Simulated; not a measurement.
# C4H3F5: a spread of methods and bases, part 2 of 2

Gaussian basis; the settings change from run to run. The steps go on from the part before.

## (6) wB97/aug-cc-pVDZ

Input file in.yaml:

```yaml
crystal:
  periodic: [false, false, false]
  atoms:
    - {symbol: F, position_ang: [-0.444509, 0.357505, -2.234958]}
    - {symbol: C, position_ang: [-0.114419, 0.233211, -0.945360]}
    - {symbol: C, position_ang: [-0.753153, -0.642926, -0.192210]}
    - {symbol: C, position_ang: [-0.518560, -0.940167, 1.245664]}
    - {symbol: F, position_ang: [-0.304663, -2.276145, 1.380590]}
    - {symbol: F, position_ang: [-1.647348, -0.651013, 1.947707]}
    - {symbol: C, position_ang: [0.988582, 1.206130, -0.639273]}
    - {symbol: F, position_ang: [1.197199, 1.339077, 0.686446]}
    - {symbol: F, position_ang: [2.140871, 0.772082, -1.200244]}
    - {symbol: H, position_ang: [-1.537234, -1.230728, -0.659202]}
    - {symbol: H, position_ang: [0.314809, -0.412586, 1.703990]}
    - {symbol: H, position_ang: [0.755425, 2.190559, -1.059148]}
basis:
  gaussian: {orbitals: aug-cc-pVDZ}
hamiltonian: {xc: {name: wB97}}
output: {forces: true}
```

Launch:

```sh
$ dft run in.yaml --threads 2 --pin off --events-out ev --progress --plain --max-ram 32768MiB --backend cpu
```

What it wrote, cut to the lines that bear on the results:

```text
Functional definition: wB97
  name "wB97"
  cite "Chai & Head-Gordon, J. Chem. Phys. 128, 084106 (2008) doi:10.1063/1.2834918"
  cite "Becke, J. Chem. Phys. 107, 8554 (1997) doi:10.1063/1.475007"
[...]
  # The coefficients of nought are those of the uniform gas.
[...]
      + integral(e_c_pw_opposite_spin*poly(b97_u_opposite, 1, cos1, cos2, cos3, cos4))
2028 factors; their error is unknown
994 factors; integrals over basis functions are off by at most 5.9e-6 eV
[...]
mean field -17780.05048758 eV, -653.4048036674 hartree, gradient 1.7e-5 eV, S^2 0.000000; 0 other end points of the search recorded, 0 dependent functions left out
[...]
reference -17780.05046797 eV, -653.4048029469 hartree; 36, 36 occupied and 198, 198 virtual orbitals, 2028 factors
Total energy: -17780.05046797 eV, -653.4048029469 hartree
[...]
Atom 2 at    -0.753153    -0.642926    -0.192210 Å, force    -0.163480    -0.161516     0.033839 eV/Å
Atom 3 at    -0.518560    -0.940167     1.245664 Å, force     0.418335     0.447872    -0.256182 eV/Å
Atom 4 at    -0.304663    -2.276145     1.380590 Å, force     0.120443    -0.786852     0.076989 eV/Å
Atom 5 at    -1.647348    -0.651013     1.947707 Å, force    -0.665053     0.166653     0.402381 eV/Å
Atom 6 at     0.988582     1.206130    -0.639273 Å, force    -0.526954     0.249499    -0.406643 eV/Å
Atom 7 at     1.197199     1.339077     0.686446 Å, force     0.121275     0.045878     0.861037 eV/Å
Atom 8 at     2.140871     0.772082    -1.200244 Å, force     0.662608    -0.276005    -0.324510 eV/Å
Atom 9 at    -1.537234    -1.230728    -0.659202 Å, force    -0.215573    -0.160606    -0.134935 eV/Å
Atom 10 at     0.314809    -0.412586     1.703990 Å, force     0.237692     0.142209     0.147899 eV/Å
Atom 11 at     0.755425     2.190559    -1.059148 Å, force    -0.029829     0.232508    -0.085705 eV/Å
Dipole moment:    -0.027019     0.338211    -0.189406 e Å
```

It took 19 s on 2 threads of AMD EPYC 7R13, shared host; peak memory 0.78 GiB.

Largest force 0.890 eV/Å, dipole 1.87 D.

## (7) revPBE0/def2-SVP

Options: charge +1, multiplicity 2, D3(BJ) with three-body dispersion.

Changes to in.yaml since step 6:

```diff
@@ -16,4 +16,5 @@
 basis:
-  gaussian: {orbitals: aug-cc-pVDZ}
-hamiltonian: {xc: {name: wB97}}
-output: {forces: true}
+  gaussian: {orbitals: def2-SVP}
+total_charge: 1
+magnetization: {spin_polarized: true, initial_magnetization: 1}
+hamiltonian: {xc: {name: revPBE0}, dispersion: d3bjatm}
```

Launched as before.

What it wrote, cut to the lines that bear on the results:

```text
Functional definition: revPBE0
  name "revPBE0"
  cite "Zhang & Yang, Phys. Rev. Lett. 80, 890 (1998) doi:10.1103/PhysRevLett.80.890"
  cite "Adamo & Barone, J. Chem. Phys. 110, 6158 (1999) doi:10.1063/1.478522"
  cite "Perdew, Burke & Ernzerhof, Phys. Rev. Lett. 77, 3865 (1996) doi:10.1103/PhysRevLett.77.3865"
[...]
1378 factors; integrals over basis functions are off by at most 1.2e-3 eV
[...]
mean field -17747.06850620 eV, -652.1927382079 hartree, gradient 2.0e-5 eV, S^2 0.752757; 2 other end points of the search recorded, 0 dependent functions left out
reference -17747.06852769 eV, -652.1927389977 hartree; 36, 35 occupied and 105, 106 virtual orbitals, 1378 factors
Total energy: -17747.58569692 eV, -652.2117446162 hartree
```

Wall time 9.5 s (2 threads of AMD EPYC 7R13, shared host).

⟨S²⟩ 0.753.

## (8) CCSD/def2-SVP

Options: a grid of angular degree 47, relativity set to scalar, correlated electrons set to all, the search for lower states set to light.

Changes to in.yaml since step 7:

```diff
@@ -16,5 +16,5 @@
 basis:
-  gaussian: {orbitals: def2-SVP}
-total_charge: 1
-magnetization: {spin_polarized: true, initial_magnetization: 1}
-hamiltonian: {xc: {name: revPBE0}, dispersion: d3bjatm}
+  gaussian: {orbitals: def2-SVP, final_grid: {core_spheres: 20, valence_spheres: 16, degree: 47}}
+hamiltonian: {xc: {name: HF}, pseudopotentials: {relativity: scalar}}
+correlation: {method: ccsd, electrons: all}
+scf: {lower_state_search: light}
```

Launch:

```sh
$ dft run in.yaml --threads 2 --pin off --events-out ev --progress --plain --max-ram 32768MiB --backend cuda --devices 0, --max-vram 18GiB
```

What it wrote, cut to the lines that bear on the results:

```text
Functional definition: HF
  name "HF"
  cite "Fock, Z. Phys. 61, 126 (1930) doi:10.1007/BF01340294"
  parent pbe
[...]
1379 factors; integrals over basis functions are off by at most 1.2e-3 eV
[...]
mean field -17696.09724467 eV, -650.3195788961 hartree, gradient 1.9e-6 eV, S^2 0.000000; 0 other end points of the search recorded, 0 dependent functions left out
reference -17696.09724467 eV, -650.3195788961 hartree; 36, 36 occupied and 105, 105 virtual orbitals, 1379 factors
second order -39.53991174 eV of doubles, -0.00000000 eV of singles
cycle   1  -39.56439956 eV  change   -2.4e-2 eV  update   1.4e-1
[...]
cycle   9  -40.61087898 eV  change    2.0e-5 eV  update   3.0e-5
Total energy: -17736.70812365 eV, -651.8120011716 hartree
Relativity: scalar
```

It took 8.1 s on 1 × H100 (card shared with other runs) with 2 threads of AMD EPYC 7R13, shared host; peak host memory 0.77 GiB.

T1 0.010.

## (9) r2SCAN/def2-TZVPP

This run has finite nuclei, D4 dispersion.

Changes to in.yaml since step 8:

```diff
@@ -16,5 +16,4 @@
 basis:
-  gaussian: {orbitals: def2-SVP, final_grid: {core_spheres: 20, valence_spheres: 16, degree: 47}}
-hamiltonian: {xc: {name: HF}, pseudopotentials: {relativity: scalar}}
-correlation: {method: ccsd, electrons: all}
-scf: {lower_state_search: light}
+  gaussian: {orbitals: def2-TZVPP, nuclear_model: gaussian}
+hamiltonian: {xc: {name: r2SCAN}, dispersion: d4}
+output: {forces: true}
```

Launched as before.

What it wrote, cut to the lines that bear on the results:

```text
Functional definition: r2SCAN
  name "r2SCAN"
  cite "Furness, Kaplan, Ning, Perdew & Sun, J. Phys. Chem. Lett. 11, 8208 (2020) doi:10.1021/acs.jpclett.0c02405"
  cite "Furness, Kaplan, Ning, Perdew & Sun, J. Phys. Chem. Lett. 11, 9248 (2020) doi:10.1021/acs.jpclett.0c03077"
  parent r2scan
[...]
1677 factors; their error is unknown
[...]
mean field -17780.03007759 eV, -653.4040536143 hartree, gradient 8.3e-5 eV, S^2 0.000000; 0 other end points of the search recorded, 0 dependent functions left out
[...]
reference -17780.03008661 eV, -653.4040539456 hartree; 36, 36 occupied and 285, 285 virtual orbitals, 1677 factors
Total energy: -17780.09591222 eV, -653.4064729924 hartree
Atom 0 at    -0.444509     0.357505    -2.234958 Å, force    -0.063040     0.049868    -0.368546 eV/Å
Atom 1 at    -0.114419     0.233211    -0.945360 Å, force     0.159746     0.077446     0.224177 eV/Å
Atom 2 at    -0.753153    -0.642926    -0.192210 Å, force    -0.145265    -0.169227     0.087879 eV/Å
Atom 3 at    -0.518560    -0.940167     1.245664 Å, force     0.311360     0.320323    -0.197213 eV/Å
Atom 4 at    -0.304663    -2.276145     1.380590 Å, force     0.038739    -0.395152     0.044306 eV/Å
Atom 5 at    -1.647348    -0.651013     1.947707 Å, force    -0.340136     0.064532     0.207334 eV/Å
Atom 6 at     0.988582     1.206130    -0.639273 Å, force    -0.365074     0.154378    -0.208688 eV/Å
Atom 7 at     1.197199     1.339077     0.686446 Å, force     0.057840     0.020723     0.367992 eV/Å
Atom 8 at     2.140871     0.772082    -1.200244 Å, force     0.337231    -0.133529    -0.169066 eV/Å
Atom 9 at    -1.537234    -1.230728    -0.659202 Å, force    -0.002275    -0.007940     0.013917 eV/Å
Atom 10 at     0.314809    -0.412586     1.703990 Å, force     0.003040    -0.005997     0.011764 eV/Å
Atom 11 at     0.755425     2.190559    -1.059148 Å, force     0.007834     0.024577    -0.013856 eV/Å
Dipole moment:    -0.025142     0.315892    -0.190468 e Å
```

It took 11 s on 1 × H100 (card shared with other runs) with 2 threads of AMD EPYC 7R13, shared host; peak host memory 0.86 GiB.

Largest force 0.488 eV/Å, dipole 1.78 D.

## (10) wB97X-V/6-31G

Set apart from the defaults: unrestricted orbitals, density fitting with def2-universal-jkfit, high accuracy, the search for lower states set to light.

Changes to in.yaml since step 9:

```diff
@@ -16,4 +16,7 @@
 basis:
-  gaussian: {orbitals: def2-TZVPP, nuclear_model: gaussian}
-hamiltonian: {xc: {name: r2SCAN}, dispersion: d4}
+  gaussian: {orbitals: 6-31G, fitting: {mean_field: def2-universal-jkfit}}
+magnetization: {spin_polarized: true, initial_magnetization: 0}
+hamiltonian: {xc: {name: wB97X-V}}
+accuracy: high
+scf: {lower_state_search: light}
 output: {forces: true}
```

Launch:

```sh
$ dft run in.yaml --threads 2 --pin off --events-out ev --progress --plain --max-ram 32768MiB --backend cpu
```

What it wrote, cut to the lines that bear on the results:

```text
Functional definition: wB97X-V
  name "wB97X-V"
  cite "Mardirossian & Head-Gordon, Phys. Chem. Chem. Phys. 16, 9904 (2014) doi:10.1039/C3CP54374A"
  cite "Becke, J. Chem. Phys. 107, 8554 (1997) doi:10.1063/1.475007"
  cite "Vydrov & Van Voorhis, J. Chem. Phys. 133, 244103 (2010) doi:10.1063/1.3521275"
[...]
      + integral(e_c_pw_opposite_spin*poly(b97_u_opposite, cos0, cos1)) + vv10(b, c)
739 factors; integrals over basis functions are off by at most 4.0e-2 eV
739 factors; integrals over basis functions are off by at most 2.9e-9 eV
[...]
mean field -17769.64074548 eV, -653.0222527014 hartree, gradient 8.2e-8 eV, S^2 0.000000; 0 other end points of the search recorded, 0 dependent functions left out
[...]
reference -17769.64074538 eV, -653.0222526977 hartree; 36, 36 occupied and 51, 51 virtual orbitals, 739 factors
Total energy: -17769.64074538 eV, -653.0222526977 hartree
[...]
Atom 2 at    -0.753153    -0.642926    -0.192210 Å, force    -0.118507    -0.249018     0.083691 eV/Å
Atom 3 at    -0.518560    -0.940167     1.245664 Å, force     1.356544     1.455254    -0.838389 eV/Å
Atom 4 at    -0.304663    -2.276145     1.380590 Å, force     0.411812    -2.139217     0.122376 eV/Å
Atom 5 at    -1.647348    -0.651013     1.947707 Å, force    -1.809730     0.570105     1.064460 eV/Å
Atom 6 at     0.988582     1.206130    -0.639273 Å, force    -1.904046     0.655779    -1.343449 eV/Å
Atom 7 at     1.197199     1.339077     0.686446 Å, force     0.187813     0.161782     2.402105 eV/Å
Atom 8 at     2.140871     0.772082    -1.200244 Å, force     1.896325    -0.759662    -1.019004 eV/Å
Atom 9 at    -1.537234    -1.230728    -0.659202 Å, force    -0.046418    -0.043755     0.010833 eV/Å
Atom 10 at     0.314809    -0.412586     1.703990 Å, force     0.047809     0.062101    -0.082005 eV/Å
Atom 11 at     0.755425     2.190559    -1.059148 Å, force    -0.057741    -0.042142     0.000915 eV/Å
Dipole moment:    -0.039148     0.367995    -0.201273 e Å
```

It took 43 s on 2 threads of AMD EPYC 7R13, shared host; peak memory 0.91 GiB.

Largest force 2.421 eV/Å, dipole 2.02 D, ⟨S²⟩ 0.000.

## (11) The runs in one table

```tsv
level	charge	multiplicity	geometry	functions	energy (eV)	time
wB97M-V/cc-pVTZ	0	1	shaken	312	-17778.995	9.5 s
r2SCAN/pcseg-2	0	1	relaxed, point charge	312	-17779.705	8.1 s
BHLYP/6-31G*	-1	2	relaxed	141	-17770.644	8 s
wB97M-V/6-31G*	0	3	relaxed	141	-17770.365	26 s
wB97/aug-cc-pVDZ	0	1	relaxed	234	-17780.050	19 s
revPBE0/def2-SVP	1	2	relaxed	141	-17747.586	9.5 s
CCSD/def2-SVP	0	1	relaxed	141	-17736.708	8.1 s
r2SCAN/def2-TZVPP	0	1	relaxed	321	-17780.096	11 s
wB97X-V/6-31G	0	1	relaxed	87	-17769.641	43 s
```

## (12) Results

The summary covers parts 1 to 2.

```
                                         quantity                value
                                             runs                    9
                                         quickest    BHLYP/6-31G*, 8 s
                                          slowest  wB97X-V/6-31G, 43 s
spread of total energies, same state and geometry              43.4 eV
                  dipole, same state and geometry       1.78 to 2.02 D
```

**Reading.** Run time spans a factor of 5, from BHLYP/6-31G* to wB97X-V/6-31G. The jobs differ in tasks and options as well as level. Total energies at one charge and spin differ by 43 eV between levels, so only differences within one level mean anything. At the PBE0-D4/def2-TZVP geometry and in the same state, runs without warnings or point charges leave forces up to 2.42 eV/Å (wB97X-V/6-31G), against 12.3 eV/Å where the atoms were moved. At that geometry and state the dipole changes by 14 % between the lowest and highest value.
